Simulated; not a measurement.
# Tl5Ir3: one candidate of a structure search, part 3 of 3

Where does this trial cell of Tl5Ir3 go when cell and atoms are let free?

DFT PBE, scalar-relativistic, plane waves, PAW. Earlier steps stand in the parts before.

## Step 4: Spin check on a coarse mesh

input.yaml reads:

```yaml
crystal:
  lattice:
    - [-3.458736808, 3.458736808, 3.458736808]
    - [3.458736808, -3.458736808, 3.458736808]
    - [3.458736808, 3.458736808, -3.458736808]
  atoms:
    - { symbol: Tl, position: [0.0, 0.0, 0.0] }
    - { symbol: Tl, position: [0.0, 0.0, 0.5] }
    - { symbol: Tl, position: [0.0, 0.5, 0.0] }
    - { symbol: Tl, position: [0.5, 0.0, 0.0] }
    - { symbol: Tl, position: [0.5, 0.5, 0.5] }
    - { symbol: Ir, position: [0.0, 0.5, 0.5], spin: 1.0 }
    - { symbol: Ir, position: [0.5, 0.5, 0.0], spin: 1.0 }
    - { symbol: Ir, position: [0.5, 0.0, 0.5], spin: 1.0 }
basis:
  ecutwfc: 420
kpoints:
  mp_grid: { grid: [4, 4, 4] }
hamiltonian:
  xc: pbe
scf:
  occupations: { method: gaussian, width: 0.1 }
  lower_state_search: "off"
output:
  forces: true
  stress: true
  eigenvalues: true
  populations: true
magnetization:
  spin_polarized: true
```

Command:

```bash
$ dft run input.yaml --threads 1 --pin off --max-ram 2560MiB --backend cpu --events-out ev --progress --plain --runs-dir out
```

Standard output, cut to the lines that bear on the results:

```text
[...]
SCF converged after 16 iterations
Magnetization: -0.0000 μB (58.0000 up, 58.0000 down)
Absolute magnetization: 0.0000 μB (∫|ρ↑−ρ↓|, with the PAW one-centre terms)
Spin contamination: 0.0000 ħ² per cell (⟨S²⟩ above its minimum at these occupations)
[...]
Free energy (F): -93020.720068 eV
[...]
E sigma→0 (E₀):  -93020.698768 eV
Entropy (-TS):   -0.042599 eV (-5.325 meV/atom)
Fermi energy:    15.691190 eV
[...]
  P = ⅓ Tr σ = -0.1176 GPa (-1.176 kbar)
--- Band table (eV; the first three rows and the last of 16) ---
[...]
--- Löwdin populations: 8 sites ---
  site symbol       q [e]    m [muB]
     0     Tl     13.0771    -0.0000
     1     Tl     13.1216    -0.0000
     2     Tl     13.1216    -0.0000
     3     Tl     13.1216    -0.0000
     4     Tl     13.1216    -0.0000
     5     Ir     16.6941    -0.0000
     6     Ir     16.6941    -0.0000
     7     Ir     16.6941    -0.0000
  spilling = 0.003052 (of n_electrons = 116.000000)
```

Wall time 6.9 s (1 thread of AMD EPYC 9R45 (Zen 5), shared host); peak memory 0.61 GiB.

Per atom:

```tsv
atom	Löwdin electrons
Tl1	13.08
Tl2	13.12
Tl3	13.12
Tl4	13.12
Tl5	13.12
Ir6	16.69
Ir7	16.69
Ir8	16.69
```

The Löwdin counts miss 0.35 of the 116 electrons, which the atomic orbitals do not span, so they are no charges.

The same cell is solved with trial moments on Ir. The largest site moment that stays is 0.00 μB and the cell's total 0.00 μB. The workflow keeps spin only above 0.25 μB on a site, so the next run goes without spin.

## Step 5: Full relaxation

The end of the coarse run is made exact in the group found at a tolerance of 0.06 Å and reduced to its primitive cell.

input.yaml reads:

```yaml
crystal:
  lattice:
    - [-3.458736808, 3.458736808, 3.458736808]
    - [3.458736808, -3.458736808, 3.458736808]
    - [3.458736808, 3.458736808, -3.458736808]
  atoms:
    - { symbol: Tl, position: [0.0, 0.0, 0.0] }
    - { symbol: Tl, position: [0.0, 0.0, 0.5] }
    - { symbol: Tl, position: [0.0, 0.5, 0.0] }
    - { symbol: Tl, position: [0.5, 0.0, 0.0] }
    - { symbol: Tl, position: [0.5, 0.5, 0.5] }
    - { symbol: Ir, position: [0.0, 0.5, 0.5] }
    - { symbol: Ir, position: [0.5, 0.5, 0.0] }
    - { symbol: Ir, position: [0.5, 0.0, 0.5] }
basis:
  ecutwfc: 420
kpoints:
  mp_grid: { grid: [8, 8, 8] }
hamiltonian:
  xc: pbe
scf:
  occupations: { method: gaussian, width: 0.1 }
output:
  forces: true
  stress: true
  eigenvalues: true
relax:
  adjacent_minimum: "off"
  f_tol: 0.01
  max_steps: 80
  cell: { stress_tol: 0.05 }
```

Command:

```bash
$ dft run input.yaml --threads 1 --pin off --max-ram 2560MiB --backend cpu --events-out ev --progress --plain --runs-dir out
```

Standard output, cut to the lines that bear on the results:

```text
Warning: RAYON_NUM_THREADS=1 ignored (pool sized by the plan → 1); use --threads N
[...]
[... 4 set-up lines as earlier in the session ...]
[...]
Crystal: 8 atoms, lattice volume = 165.506 Å³
[...]
  cell:  # Å, volume = 165.5055 Å³
    - [-3.458736808, 3.458736808, 3.458736808]
    - [3.458736808, -3.458736808, 3.458736808]
    - [3.458736808, 3.458736808, -3.458736808]
  atoms:
    - { symbol: Tl, position: [0.0, 0.0, 0.0] }
    - { symbol: Tl, position: [0.0, 0.0, 0.5] }
    - { symbol: Tl, position: [0.0, 0.5, 0.0] }
    - { symbol: Tl, position: [0.5, 0.0, 0.0] }
    - { symbol: Tl, position: [0.5, 0.5, 0.5] }
    - { symbol: Ir, position: [0.0, 0.5, 0.5] }
    - { symbol: Ir, position: [0.5, 0.5, 0.0] }
    - { symbol: Ir, position: [0.5, 0.0, 0.5] }
```

Run time: 13 s. Hardware: 1 thread of AMD EPYC 9R45 (Zen 5), shared host; peak memory 0.65 GiB.

Relaxation path:

| step | E - E(step 1) (eV/cell) | largest force component (eV/Å) | pressure (GPa) | volume (Å³) |
| --- | --- | --- | --- | --- |
| 1 | 0.0000 | 0.0000 | -0.05 | 165.51 |
| 2 | 0.0000 | 0.0000 | -0.05 | 165.51 |

Step 1 is the start. Step 2 repeats the geometry before it on a plane-wave basis chosen anew for that cell, so its energy need not be comparable with the rows above.

Lengths and angles in the start's conventional setting:

|  | before | after | change |
| --- | --- | --- | --- |
| a (Å) | 6.917 | 6.917 | 0.0 % |
| b (Å) | 6.917 | 6.917 | 0.0 % |
| c (Å) | 6.917 | 6.917 | 0.0 % |
| volume (Å³/atom) | 20.69 | 20.69 | 0.0 % |
| shortest distance (Å) | 2.995 | 2.995 | 0.0 % |
| space group (0.01 Å) | Im-3m | Im-3m | same |

Forces and stress were held to the start's 48 operations: a distortion of lower symmetry was not tested.

## Step 6: Results

This closing draws on all 3 parts. Changes of volume or cell count from the first structure of part 1.

| quantity | value |
| --- | --- |
| symmetry at the end (tolerance 0.05 Å) | space group Im-3m (No. 229) |
| conventional cell | a = 6.917 Å, b = 6.917 Å, c = 6.917 Å, α = 90.00°, β = 90.00°, γ = 90.00° |
| volume | 20.69 Å³/atom |
| energy over the elements | +0.75 eV/atom |
| gap on the mesh | none (metal) |

In words: The space group Im-3m (No. 229) is kept, and the volume per atom shrinks by 16.1 % from the first guess. With a positive formation energy it can't be a ground state. No finished test with a distortion of lower symmetry is shown, so the end may be a saddle point. The runs treat Ir, Tl without spin-orbit coupling. Other magnetic orders were not searched.
